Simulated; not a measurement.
# PdSiH3+ (singlet): correlated methods under varied settings at distance Si2–H3 = 2.689 Å

Aim: run PdSiH3+ (singlet) at one geometry under a spread of methods and options, and see what each costs and gives.

Computed with an electronic-structure code, Gaussian basis. Level: the settings change from run to run.

19 further runs of the same task are left out: 3 for a mislabelled method, 9 that didn't finish, 7 set aside as unsound or not needed.

## 1. What is computed

The geometry derives from a PBE0/def2-TZVP stationary point (not a proven minimum). One bond is set to the value named and the two fragments are kept rigid. No spin-orbit coupling is included. Elements past krypton take def2 core potentials.

5 atoms, charge 1, spin multiplicity 1.

Atoms are counted from 1 here; the program's logs count them from 0.

Bond lengths: Pd1–Si2 2.178 Å, Pd1–H5 1.643 Å, Si2–H4 1.477 Å, Si2–H5 1.719 Å. Angles: Si2–Pd1–H5 51.2°, Pd1–Si2–H4 122.5°, Pd1–Si2–H5 48.1°, H4–Si2–H5 115.7°, Pd1–H5–Si2 80.7°.

## 2. CISD/def2-SVP

in.yaml

```yaml
crystal:
  periodic: [false, false, false]
  atoms:
    - {symbol: Pd, position_ang: [-0.007551, 0.007438, 0.500548]}
    - {symbol: Si, position_ang: [-0.001994, 0.007438, -1.677074]}
    - {symbol: H, position_ang: [-0.271665, -2.244709, -3.121314]}
    - {symbol: H, position_ang: [-0.150137, 1.244647, -2.470462]}
    - {symbol: H, position_ang: [1.274553, 0.007438, -0.526495]}
basis:
  gaussian: {orbitals: def2-SVP, point_charges: [{charge: 0.50, position_ang: [5.241, -0.795, -0.968]}]}
total_charge: 1
correlation: {active_space: {ras: {orbitals: [8, 0, 47], electrons: 16, max_holes: 2, max_particles: 2}, fixed_orbitals: true}}
```

The run is started by

```console
> dft run in.yaml --threads 1 --pin off --events-out ev --progress --plain --max-ram 2393MiB
```

Output:

```text
Functional definition: HF
  name "HF"
  cite "Fock, Z. Phys. 61, 126 (1930) doi:10.1007/BF01340294"
  parent pbe
  exchange = exact_x
  correlation = 0
654 factors; integrals over basis functions are off by at most 1.1e-3 eV
mean field evaluation 1: about -11334.3009 eV, gradient 7.0e1 eV
mean field evaluation 2: about -11334.3902 eV, gradient 7.0e1 eV
mean field evaluation 4: about -11349.0154 eV, gradient 1.1e1 eV
mean field evaluation 8: about -11349.9794 eV, gradient 1.2e0 eV
mean field evaluation 16: about -11350.0215 eV, gradient 5.9e-5 eV
mean field evaluation 32: about -11339.7549 eV, gradient 1.0e1 eV
mean field evaluation 64: about -11339.9555 eV, gradient 1.3e1 eV
mean field -11350.02146364 eV, -417.1055954678 hartree, gradient 2.1e-6 eV, S^2 0.000000; 4 other end points of the search recorded, 0 dependent functions left out
reference -11350.02146364 eV, -417.1055954678 hartree; 17, 17 occupied and 47, 47 virtual orbitals, 654 factors
state -11359.29889003 eV, -417.4465345992 hartree
Total energy: -11359.29889003 eV, -417.4465345992 hartree
```

Wall time 6.5 s (1 thread of Intel Xeon Platinum 8488C, shared host).

From the report: 202,665 determinants.

## 3. MP2 on RHF/def2-SVP

in.yaml: that of step 2 with these lines changed.

```diff
@@ -9,4 +9,5 @@
 basis:
-  gaussian: {orbitals: def2-SVP, point_charges: [{charge: 0.50, position_ang: [5.241, -0.795, -0.968]}]}
+  gaussian: {orbitals: def2-SVP}
 total_charge: 1
-correlation: {active_space: {ras: {orbitals: [8, 0, 47], electrons: 16, max_holes: 2, max_particles: 2}, fixed_orbitals: true}}
+magnetization: {spin_polarized: false}
+correlation: {method: mp2, electrons: all}
```

Launched as before.

Output, cut to the lines that bear on the results:

```text
Functional definition: HF
  name "HF"
  cite "Fock, Z. Phys. 61, 126 (1930) doi:10.1007/BF01340294"
  parent pbe
[...]
654 factors; integrals over basis functions are off by at most 1.1e-3 eV
[...]
mean field -11351.29016637 eV, -417.1522194334 hartree, gradient 1.9e-6 eV, S^2 0.000000; 4 other end points of the search recorded, 0 dependent functions left out; unrestricted orbitals would lower it
unrestricted determinant -11352.65336574 eV, -417.2023160861 hartree, S^2 1.1257
reference -11351.29016637 eV, -417.1522194334 hartree; 17, 17 occupied and 47, 47 virtual orbitals, 654 factors
second order -13.68041847 eV of doubles, -0.00000000 eV of singles
Total energy: -11364.97058485 eV, -417.6549655394 hartree
```

Wall time 1.6 s (1 thread of Intel Xeon Platinum 8488C, shared host).

## 4. CISD/def2-SVP

in.yaml: that of step 3 with these lines changed.

```diff
@@ -11,3 +11,4 @@
 total_charge: 1
-magnetization: {spin_polarized: false}
-correlation: {method: mp2, electrons: all}
+correlation: {active_space: {ras: {orbitals: [8, 0, 47], electrons: 16, max_holes: 2, max_particles: 2}, fixed_orbitals: true}}
+scf: {lower_state_search: off}
+output: {forces: true}
```

The command is unchanged.

Output, cut to the lines that bear on the results:

```text
Functional definition: HF
  name "HF"
  cite "Fock, Z. Phys. 61, 126 (1930) doi:10.1007/BF01340294"
  parent pbe
[...]
654 factors; integrals over basis functions are off by at most 1.1e-3 eV
[...]
mean field -11351.29016637 eV, -417.1522194334 hartree, gradient 1.9e-6 eV, S^2 0.000000; 0 other end points of the search recorded, 0 dependent functions left out
reference -11351.29016637 eV, -417.1522194334 hartree; 17, 17 occupied and 47, 47 virtual orbitals, 654 factors
state -11360.57303238 eV, -417.4933584671 hartree
[...]
Total energy: -11360.57303238 eV, -417.4933584671 hartree
Atom 0 at    -0.007551     0.007438     0.500548 Å, force     0.070435    -0.116936     0.244571 eV/Å
Atom 1 at    -0.001994     0.007438    -1.677074 Å, force    -0.139247    -2.024466    -1.510884 eV/Å
Atom 2 at    -0.271665    -2.244709    -3.121314 Å, force     0.245313     2.225911     1.421058 eV/Å
Atom 3 at    -0.150137     1.244647    -2.470462 Å, force     0.039024    -0.142693    -0.071779 eV/Å
Atom 4 at     1.274553     0.007438    -0.526495 Å, force    -0.215525     0.058184    -0.082965 eV/Å
Dipole moment:    -0.117549    -0.008162    -0.448895 e Å
Checks for a lower state left out: starts, cluster_reference, orbital_swaps, neighbouring_geometries, increment
```

Wall time 11 s (1 thread of Intel Xeon Platinum 8488C, shared host); peak memory 0.49 GiB.

From the report: 202,665 determinants.

## 5. The runs in one table

```
                                level         correlated  functions  energy (eV)   time
CISD/def2-SVP (beside a point charge)  outside noble gas         64  -11359.2989  6.5 s
                  MP2 on RHF/def2-SVP                all         64  -11364.9706  1.6 s
                        CISD/def2-SVP  outside noble gas         64  -11360.5730   11 s
```

## 6. What came out

| quantity | value |
| --- | --- |
| runs | 3 |
| quickest | MP2 on RHF/def2-SVP, 1.6 s |
| slowest | CISD/def2-SVP, 11 s |

**Reading.** Total energies in different bases, with other cores or another treatment of relativity can't be set against each other. CISD/def2-SVP took 7 times as long as MP2 on RHF/def2-SVP; the jobs differ in more than the method.
